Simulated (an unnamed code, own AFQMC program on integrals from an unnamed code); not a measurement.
**MoClO+ (singlet): AFQMC on the coupled-cluster ladder, def2-TZVP**

Aim: compute MoClO+ (singlet) with auxiliary-field quantum Monte Carlo on the same integrals as coupled cluster, and set the energies side by side.

The runs use the unnamed code, Gaussian basis, and an in-house AFQMC program on its integrals; all values are calculated; def2-TZVP, frozen cores.

Plan: PBE (unrestricted); CCSD(T) on RHF; r2SCAN (unrestricted); PBE0 (unrestricted); B3LYP (unrestricted); CCSDT(Q) on RHF; CCSD(T) on RHF; CCSD(T) on RHF; wB97M-V (unrestricted); B2PLYP (unrestricted); Phaseless AFQMC, CISD trial on RHF; UHF; CCSD(T) on UHF; CCSDT(Q) on UHF; Phaseless AFQMC, CISD trial on UHF.

1 further run of the same task is left out (it didn't finish).

### 1 What is computed

The geometry is a PBE0/def2-TZVP stationary point (not a proven minimum) of the parent state, kept for this charge and spin. No spin-orbit coupling is included. Elements past krypton take def2 core potentials.

3 atoms, charge 1, spin multiplicity 1.

Atoms are counted from 1 here; the program's logs count them from 0.

Bond lengths: Mo1–O2 1.666 Å, Mo1–Cl3 2.338 Å. Angles: O2–Mo1–Cl3 180.0°.

### 2 PBE (unrestricted)

in.yaml

```yaml
crystal:
  periodic: [false, false, false]
  atoms:
    - {symbol: Mo, position_ang: [0.000000, 0.000000, -0.223933]}
    - {symbol: O, position_ang: [0.000000, 0.000000, -1.890133]}
    - {symbol: Cl, position_ang: [0.000000, 0.000000, 2.114067]}
basis:
  gaussian: {orbitals: def2-TZVP}
total_charge: 1
magnetization: {spin_polarized: true, initial_magnetization: 0}
hamiltonian: {xc: {name: PBE}}
output: {orbitals: {seedname: orbitals}}
```

Started as:

```
$ dft run in.yaml --threads 1 --pin off --events-out ev --progress --plain --max-ram 8192MiB --backend cpu
```

What it wrote:

```text
Functional definition: PBE
  name "PBE"
  cite "Perdew, Burke & Ernzerhof, Phys. Rev. Lett. 77, 3865 (1996) doi:10.1103/PhysRevLett.77.3865"
  parent pbe
  parameter kappa = 0.804
  parameter beta = 0.06672455060314922
  exchange = pbe_x(kappa = kappa, mu = beta*pi^2/3)
  correlation = pbe_c(beta = beta)
715 factors; their error is unknown
mean field evaluation 1: about -16391.7207 eV, gradient 7.7e1 eV
mean field evaluation 2: about -16083.1190 eV, gradient 2.2e2 eV
mean field evaluation 4: about -16368.0254 eV, gradient 7.8e1 eV
mean field evaluation 8: about -16411.9996 eV, gradient 1.1e0 eV
mean field evaluation 16: about -16411.9908 eV, gradient 4.3e-4 eV
mean field evaluation 32: about -16412.0055 eV, gradient 2.4e-2 eV
mean field evaluation 64: about -16412.7110 eV, gradient 3.8e-5 eV
mean field evaluation 96: about -16412.5817 eV, gradient 1.0e0 eV
mean field -16412.71098520 eV, -603.1560037709 hartree, gradient 1.3e-5 eV, S^2 1.000652; 10 other end points of the search recorded, 0 dependent functions left out
reference -16412.71102410 eV, -603.1560052006 hartree; 19, 19 occupied and 89, 89 virtual orbitals, 715 factors
Total energy: -16412.71102410 eV, -603.1560052006 hartree
```

Run time: 17 s. Hardware: 1 thread of AMD EPYC 7R13 (Zen 3), shared host; peak memory 2 GiB.

From the report: ⟨S²⟩ of the determinant 1.001 (pure singlet: 0.00). The determinant is far from a pure spin state, so its energy mixes those of several spin states (harmless only where they are near-degenerate, as at dissociation).

### 3 CCSD(T) on RHF

Edit in.yaml of step 2 so:

```diff
@@ -9,4 +9,3 @@
 total_charge: 1
-magnetization: {spin_polarized: true, initial_magnetization: 0}
-hamiltonian: {xc: {name: PBE}}
-output: {orbitals: {seedname: orbitals}}
+magnetization: {spin_polarized: false}
+correlation: {method: ccsd_t, electrons: outside_noble_gas, hamiltonian_folder: ham}
```

Started as:

```
$ dft run in.yaml --threads 1 --pin off --events-out ev --progress --plain --max-ram 24576MiB --backend cuda --devices 0, --max-vram 18GiB
```

What it wrote, shortened:

```text
Functional definition: HF
  name "HF"
  cite "Fock, Z. Phys. 61, 126 (1930) doi:10.1007/BF01340294"
  parent pbe
[...]
774 factors; integrals over basis functions are off by at most 9.1e-4 eV
[...]
mean field -16371.34804113 eV, -601.6359436131 hartree, gradient 2.5e-6 eV, S^2 0.000000; 11 other end points of the search recorded, 0 dependent functions left out; unrestricted orbitals would lower it
determinant -16371.34804113 eV, -601.6359436131 hartree, with singles and doubles -16387.42084582 eV, -602.2266082910 hartree
determinant -16365.48804448 eV, -601.4205927084 hartree, with singles and doubles -16382.00361227 eV, -602.0275286299 hartree
determinant -16365.04953559 eV, -601.4044778041 hartree, with singles and doubles -16380.88548385 eV, -601.9864381687 hartree
determinant -16360.35395747 eV, -601.2319184909 hartree, with singles and doubles -16376.29702625 eV, -601.8178154617 hartree
determinant -16356.90918921 eV, -601.1053255923 hartree, with singles and doubles -16372.59611224 eV, -601.6818093807 hartree
10 core orbitals not correlated: weight in the atoms' cores, before any rotation towards them, 0.979 or more for the frozen orbitals, at most 0.017 for the correlated occupied ones
reference -16371.34804113 eV, -601.6359436131 hartree; 9, 9 occupied and 89, 89 virtual orbitals, 774 factors
second order -16.77948305 eV of doubles, -0.00000000 eV of singles
cycle   1  -15.99066868 eV  change   -9.3e-1 eV  update   2.5e-2
[...]
cycle  16  -16.03901837 eV  change   -1.1e-5 eV  update   5.6e-6
perturbative correction -1.14740541 eV, -0.0421663710 hartree
Total energy: -16388.53446490 eV, -602.2675330376 hartree
```

Wall time 17 s (1 × NVIDIA H100 80GB HBM3 with 1 thread of AMD EPYC 7R13 (Zen 3), shared host); peak host memory 2 GiB.

From the report: correlation -17.1864 eV; T1 0.031; largest double amplitude 0.12.

This run also writes the integrals to the folder ham.

### 4 r2SCAN (unrestricted)

Edit in.yaml of step 3 so:

```diff
@@ -9,3 +9,3 @@
 total_charge: 1
-magnetization: {spin_polarized: false}
-correlation: {method: ccsd_t, electrons: outside_noble_gas, hamiltonian_folder: ham}
+magnetization: {spin_polarized: true, initial_magnetization: 0}
+hamiltonian: {xc: {name: r2SCAN}}
```

Started as:

```
$ dft run in.yaml --threads 1 --pin off --events-out ev --progress --plain --max-ram 8192MiB --backend cpu
```

What it wrote, shortened:

```text
Functional definition: r2SCAN
  name "r2SCAN"
  cite "Furness, Kaplan, Ning, Perdew & Sun, J. Phys. Chem. Lett. 11, 8208 (2020) doi:10.1021/acs.jpclett.0c02405"
  cite "Furness, Kaplan, Ning, Perdew & Sun, J. Phys. Chem. Lett. 11, 9248 (2020) doi:10.1021/acs.jpclett.0c03077"
  parent r2scan
[...]
715 factors; their error is unknown
[...]
mean field -16418.14820198 eV, -603.3558178023 hartree, gradient 1.0e-5 eV, S^2 1.001572; 8 other end points of the search recorded, 0 dependent functions left out
reference -16418.14821268 eV, -603.3558181954 hartree; 19, 19 occupied and 89, 89 virtual orbitals, 715 factors
Total energy: -16418.14821268 eV, -603.3558181954 hartree
```

Wall time 41 s (1 thread of AMD EPYC 7R13 (Zen 3), shared host); peak memory 2 GiB.

From the report: ⟨S²⟩ of the determinant 1.002 (pure singlet: 0.00). The determinant is far from a pure spin state, so its energy mixes those of several spin states (harmless only where they are near-degenerate, as at dissociation).

### 5 PBE0 (unrestricted)

Edit in.yaml of step 4 so:

```diff
@@ -10,2 +10,3 @@
 magnetization: {spin_polarized: true, initial_magnetization: 0}
-hamiltonian: {xc: {name: r2SCAN}}
+hamiltonian: {xc: {name: PBE0}}
+output: {orbitals: {seedname: orbitals}}
```

Same command.

What it wrote:

```text
Functional definition: PBE0
  name "PBE0"
  cite "Adamo & Barone, J. Chem. Phys. 110, 6158 (1999) doi:10.1063/1.478522"
  cite "Perdew, Burke & Ernzerhof, Phys. Rev. Lett. 77, 3865 (1996) doi:10.1103/PhysRevLett.77.3865"
  parent pbe
  parameter a = 0.25
  parameter kappa = 0.804
  parameter beta = 0.06672455060314922
  exchange = (1 - a)*pbe_x(kappa = kappa, mu = beta*pi^2/3) + a*exact_x
  correlation = pbe_c(beta = beta)
797 factors; their error is unknown
mean field evaluation 1: about -16394.7138 eV, gradient 6.9e1 eV
mean field evaluation 2: about -16166.5915 eV, gradient 2.0e2 eV
mean field evaluation 4: about -16407.3529 eV, gradient 2.8e1 eV
mean field evaluation 8: about -16411.2364 eV, gradient 3.9e-1 eV
mean field evaluation 16: about -16411.3445 eV, gradient 2.0e-3 eV
mean field evaluation 32: about -16410.6976 eV, gradient 9.3e0 eV
mean field -16412.10525230 eV, -603.1337434977 hartree, gradient 2.3e-5 eV, S^2 1.001324; 4 other end points of the search recorded, 0 dependent functions left out
reference -16412.10527975 eV, -603.1337445064 hartree; 19, 19 occupied and 89, 89 virtual orbitals, 797 factors
Total energy: -16412.10527975 eV, -603.1337445064 hartree
```

Wall time 8.5 s (1 thread of AMD EPYC 7R13 (Zen 3), shared host); peak memory 2 GiB.

From the report: ⟨S²⟩ of the determinant 1.001 (pure singlet: 0.00). The determinant is far from a pure spin state, so its energy mixes those of several spin states (harmless only where they are near-degenerate, as at dissociation).

### 6 B3LYP (unrestricted)

Edit in.yaml of step 5 so:

```diff
@@ -10,3 +10,2 @@
 magnetization: {spin_polarized: true, initial_magnetization: 0}
-hamiltonian: {xc: {name: PBE0}}
-output: {orbitals: {seedname: orbitals}}
+hamiltonian: {xc: {name: B3LYP}}
```

Launched as before.

What it wrote, shortened:

```text
Functional definition: B3LYP
  name "B3LYP"
  cite "Stephens, Devlin, Chabalowski & Frisch, J. Phys. Chem. 98, 11623 (1994) doi:10.1021/j100096a001"
  cite "Becke, Phys. Rev. A 38, 3098 (1988) doi:10.1103/PhysRevA.38.3098"
  cite "Lee, Yang & Parr, Phys. Rev. B 37, 785 (1988) doi:10.1103/PhysRevB.37.785"
  cite "Vosko, Wilk & Nusair, Can. J. Phys. 58, 1200 (1980) doi:10.1139/p80-159"
[...]
785 factors; their error is unknown
[...]
mean field -16419.79804766 eV, -603.4164485128 hartree, gradient 2.1e-5 eV, S^2 1.001028; 4 other end points of the search recorded, 0 dependent functions left out
reference -16419.79826710 eV, -603.4164565770 hartree; 19, 19 occupied and 89, 89 virtual orbitals, 785 factors
Total energy: -16419.79826710 eV, -603.4164565770 hartree
```

Wall time 10 s (1 thread of AMD EPYC 7R13 (Zen 3), shared host); peak memory 2 GiB.

From the report: ⟨S²⟩ of the determinant 1.001 (pure singlet: 0.00). The determinant is far from a pure spin state, so its energy mixes those of several spin states (harmless only where they are near-degenerate, as at dissociation).

### 7 CCSDT(Q) on RHF

Edit in.yaml of step 6 so:

```diff
@@ -9,3 +9,3 @@
 total_charge: 1
-magnetization: {spin_polarized: true, initial_magnetization: 0}
-hamiltonian: {xc: {name: B3LYP}}
+magnetization: {spin_polarized: false}
+correlation: {method: ccsdt_q, electrons: outside_noble_gas}
```

Started as:

```
$ dft run in.yaml --threads 1 --pin off --events-out ev --progress --plain --max-ram 24576MiB --backend cuda --devices 0, --max-vram 18GiB
```

What it wrote, shortened:

```text
Functional definition: HF
  name "HF"
  cite "Fock, Z. Phys. 61, 126 (1930) doi:10.1007/BF01340294"
  parent pbe
[...]
1418 factors; integrals over basis functions are off by at most 3.5e-7 eV
[...]
mean field -16371.34811575 eV, -601.6359463554 hartree, gradient 3.8e-6 eV, S^2 0.000000; 11 other end points of the search recorded, 0 dependent functions left out; unrestricted orbitals would lower it
determinant -16371.34811575 eV, -601.6359463554 hartree, with singles and doubles -16387.42093716 eV, -602.2266116478 hartree
determinant -16365.48808651 eV, -601.4205942530 hartree, with singles and doubles -16382.00365554 eV, -602.0275302201 hartree
determinant -16365.04958243 eV, -601.4044795254 hartree, with singles and doubles -16380.88555064 eV, -601.9864406228 hartree
determinant -16360.35405416 eV, -601.2319220441 hartree, with singles and doubles -16376.29714753 eV, -601.8178199190 hartree
determinant -16356.90926175 eV, -601.1053282579 hartree, with singles and doubles -16372.59620742 eV, -601.6818128784 hartree
10 core orbitals not correlated: weight in the atoms' cores, before any rotation towards them, 0.979 or more for the frozen orbitals, at most 0.017 for the correlated occupied ones
reference -16371.34811575 eV, -601.6359463554 hartree; 9, 9 occupied and 89, 89 virtual orbitals, 1418 factors
second order -16.77950763 eV of doubles, -0.00000000 eV of singles
cycle   1  -14.58208321 eV  change     2.2e0 eV  update   3.0e-1
[...]
cycle  12  -17.17991997 eV  change    1.1e-6 eV  update   5.5e-7
perturbative correction -0.09465582 eV, -0.0034785373 hartree
Total energy: -16388.62269154 eV, -602.2707753066 hartree
```

Run time: 76 s. Hardware: 1 × NVIDIA H100 80GB HBM3 with 1 thread of AMD EPYC 7R13 (Zen 3), shared host; peak host memory 2 GiB.

From the report: correlation -17.2746 eV; T1 0.031; largest double amplitude 0.27.

### 8 CCSD(T) on RHF

Edit in.yaml of step 7 so:

```diff
@@ -7,5 +7,5 @@
 basis:
-  gaussian: {orbitals: def2-TZVP}
+  gaussian: {orbitals: def2-TZVPP}
 total_charge: 1
 magnetization: {spin_polarized: false}
-correlation: {method: ccsdt_q, electrons: outside_noble_gas}
+correlation: {method: ccsd_t, electrons: outside_noble_gas}
```

Launched as before.

What it wrote, shortened:

```text
Functional definition: HF
  name "HF"
  cite "Fock, Z. Phys. 61, 126 (1930) doi:10.1007/BF01340294"
  parent pbe
[...]
840 factors; integrals over basis functions are off by at most 8.4e-4 eV
[...]
mean field -16371.55979611 eV, -601.6437254654 hartree, gradient 3.5e-6 eV, S^2 0.000000; 11 other end points of the search recorded, 0 dependent functions left out; unrestricted orbitals would lower it
determinant -16371.55979611 eV, -601.6437254654 hartree, with singles and doubles -16388.14336092 eV, -602.2531602312 hartree
determinant -16365.67928475 eV, -601.4276206587 hartree, with singles and doubles -16382.87060948 eV, -602.0593901898 hartree
determinant -16365.27847079 eV, -601.4128910174 hartree, with singles and doubles -16381.72978592 eV, -602.0174656973 hartree
determinant -16360.51204773 eV, -601.2377282006 hartree, with singles and doubles -16377.12133528 eV, -601.8481082599 hartree
determinant -16357.04136822 eV, -601.1101830811 hartree, with singles and doubles -16373.30513124 eV, -601.7078653483 hartree
10 core orbitals not correlated: weight in the atoms' cores, before any rotation towards them, 0.979 or more for the frozen orbitals, at most 0.017 for the correlated occupied ones
reference -16371.55979611 eV, -601.6437254654 hartree; 9, 9 occupied and 110, 110 virtual orbitals, 840 factors
second order -17.27794891 eV of doubles, -0.00000000 eV of singles
cycle   1  -16.45066056 eV  change    -1.1e0 eV  update   2.6e-2
[...]
cycle  15  -16.51574866 eV  change   -7.5e-6 eV  update   1.3e-5
perturbative correction -1.20005816 eV, -0.0441013238 hartree
Total energy: -16389.27560293 eV, -602.2947693575 hartree
```

Wall time 8.5 s (1 × NVIDIA H100 80GB HBM3 with 1 thread of AMD EPYC 7R13 (Zen 3), shared host); peak host memory 2 GiB.

From the report: correlation -17.7158 eV; T1 0.033; largest double amplitude 0.10.

### 9 CCSD(T) on RHF

Edit in.yaml of step 8 so:

```diff
@@ -7,3 +7,3 @@
 basis:
-  gaussian: {orbitals: def2-TZVPP}
+  gaussian: {orbitals: "def2-QZVPP.json"}
 total_charge: 1
```

The command is unchanged.

What it wrote, shortened:

```text
Functional definition: HF
  name "HF"
  cite "Fock, Z. Phys. 61, 126 (1930) doi:10.1007/BF01340294"
  parent pbe
[...]
1331 factors; integrals over basis functions are off by at most 7.6e-4 eV
[...]
mean field -16372.12290534 eV, -601.6644193478 hartree, gradient 3.4e-6 eV, S^2 0.000000; 11 other end points of the search recorded, 0 dependent functions left out; unrestricted orbitals would lower it
determinant -16372.12290534 eV, -601.6644193478 hartree, with singles and doubles -16389.91392092 eV, -602.3182271111 hartree
determinant -16366.28070608 eV, -601.4497224849 hartree, with singles and doubles -16384.66998170 eV, -602.1255158992 hartree
determinant -16365.85076287 eV, -601.4339223632 hartree, with singles and doubles -16383.55385124 eV, -602.0844988615 hartree
determinant -16361.01811722 eV, -601.2563259114 hartree, with singles and doubles -16378.82993778 eV, -601.9108982438 hartree
determinant -16357.55162377 eV, -601.1289346267 hartree, with singles and doubles -16375.05021233 eV, -601.7719958955 hartree
10 core orbitals not correlated: weight in the atoms' cores, before any rotation towards them, 0.979 or more for the frozen orbitals, at most 0.017 for the correlated occupied ones
reference -16372.12290534 eV, -601.6644193478 hartree; 9, 9 occupied and 189, 189 virtual orbitals, 1331 factors
second order -18.47510510 eV of doubles, -0.00000000 eV of singles
cycle   1  -17.51076273 eV  change    -1.4e0 eV  update   2.7e-2
[...]
cycle  15  -17.58920399 eV  change    3.2e-6 eV  update   9.1e-6
perturbative correction -1.30283849 eV, -0.0478784314 hartree
Total energy: -16391.01494783 eV, -602.3586891036 hartree
```

Run time: 15 s. Hardware: 1 × NVIDIA H100 80GB HBM3 with 1 thread of AMD EPYC 7R13 (Zen 3), shared host; peak host memory 2 GiB.

From the report: correlation -18.8920 eV; T1 0.032; largest double amplitude 0.09.

### 10 wB97M-V (unrestricted)

in.yaml

```yaml
crystal:
  periodic: [false, false, false]
  atoms:
    - {symbol: Mo, position_ang: [0.000000, 0.000000, -0.223933]}
    - {symbol: O, position_ang: [0.000000, 0.000000, -1.890133]}
    - {symbol: Cl, position_ang: [0.000000, 0.000000, 2.114067]}
basis:
  gaussian: {orbitals: def2-TZVP}
total_charge: 1
magnetization: {spin_polarized: true, initial_magnetization: 0}
hamiltonian: {xc: {name: wB97M-V}}
output: {orbitals: {seedname: orbitals}}
```

Started as:

```
$ dft run in.yaml --threads 1 --pin off --events-out ev --progress --plain --max-ram 8192MiB --backend cpu
```

What it wrote, shortened:

```text
Functional definition: wB97M-V
  name "wB97M-V"
  cite "Mardirossian & Head-Gordon, J. Chem. Phys. 144, 214110 (2016) doi:10.1063/1.4952647"
  cite "Becke, J. Chem. Phys. 107, 8554 (1997) doi:10.1063/1.475007"
  cite "Vydrov & Van Voorhis, J. Chem. Phys. 133, 244103 (2010) doi:10.1063/1.3521275"
  # Of w^i u^j: cxij and so on, Table III.
[...]
  gx(w, u) = 1 - cx + cx01*u + cx10*w
  gss(w, u) = css00 + css04*u^4 + css10*w + css20*w^2 + css43*w^4*u^3
  gos(w, u) = cos00 + cos10*w + (cos20 + cos21*u)*w^2 + (cos60 + cos61*u)*w^6
[...]
      + integral(e_c_pw_mod_opposite_spin*gos(b97_w_opposite, b97_u_opposite)) + vv10(b, c)
749 factors; their error is unknown
150 factors; integrals over basis functions are off by at most 4.7e-5 eV
[...]
mean field -16414.94247812 eV, -603.2380096234 hartree, gradient 4.5e-5 eV, S^2 1.000825; 4 other end points of the search recorded, 0 dependent functions left out
reference -16414.94252361 eV, -603.2380112950 hartree; 19, 19 occupied and 89, 89 virtual orbitals, 749 factors
Total energy: -16414.94252361 eV, -603.2380112950 hartree
```

It took 51 s on 1 thread of AMD EPYC 7R13 (Zen 3), shared host; peak memory 2 GiB.

From the report: ⟨S²⟩ of the determinant 1.001 (pure singlet: 0.00). The determinant is far from a pure spin state, so its energy mixes those of several spin states (harmless only where they are near-degenerate, as at dissociation).

### 11 B2PLYP (unrestricted)

Edit in.yaml of step 10 so:

```diff
@@ -10,3 +10,3 @@
 magnetization: {spin_polarized: true, initial_magnetization: 0}
-hamiltonian: {xc: {name: wB97M-V}}
-output: {orbitals: {seedname: orbitals}}
+hamiltonian: {xc: {name: B2PLYP}}
+correlation: {electrons: outside_noble_gas}
```

Same command.

What it wrote, shortened:

```text
Functional definition: B2PLYP
  name "B2PLYP"
  cite "Grimme, J. Chem. Phys. 124, 034108 (2006) doi:10.1063/1.2148954"
  cite "Becke, Phys. Rev. A 38, 3098 (1988) doi:10.1103/PhysRevA.38.3098"
  cite "Lee, Yang & Parr, Phys. Rev. B 37, 785 (1988) doi:10.1103/PhysRevB.37.785"
[...]
774 factors; integrals over basis functions are off by at most 9.1e-4 eV
[...]
mean field -16403.68267157 eV, -602.8242193646 hartree, gradient 2.8e-6 eV, S^2 1.002293; 5 other end points of the search recorded, 0 dependent functions left out
10 core orbitals not correlated: weight in the atoms' cores, before any rotation towards them, 0.984 or more for the frozen orbitals, at most 0.012 for the correlated occupied ones
reference -16403.68280970 eV, -602.8242244408 hartree; 9, 9 occupied and 89, 89 virtual orbitals, 774 factors
second order -21.81264702 eV of doubles, -0.00000000 eV of singles
Total energy: -16409.57222439 eV, -603.0406564389 hartree
```

Wall time 14 s (1 thread of AMD EPYC 7R13 (Zen 3), shared host); peak memory 2 GiB.

From the report: ⟨S²⟩ of the determinant 1.002 (pure singlet: 0.00). The determinant is far from a pure spin state, so its energy mixes those of several spin states (harmless only where they are near-degenerate, as at dissociation).

[end of part 1 of 2]
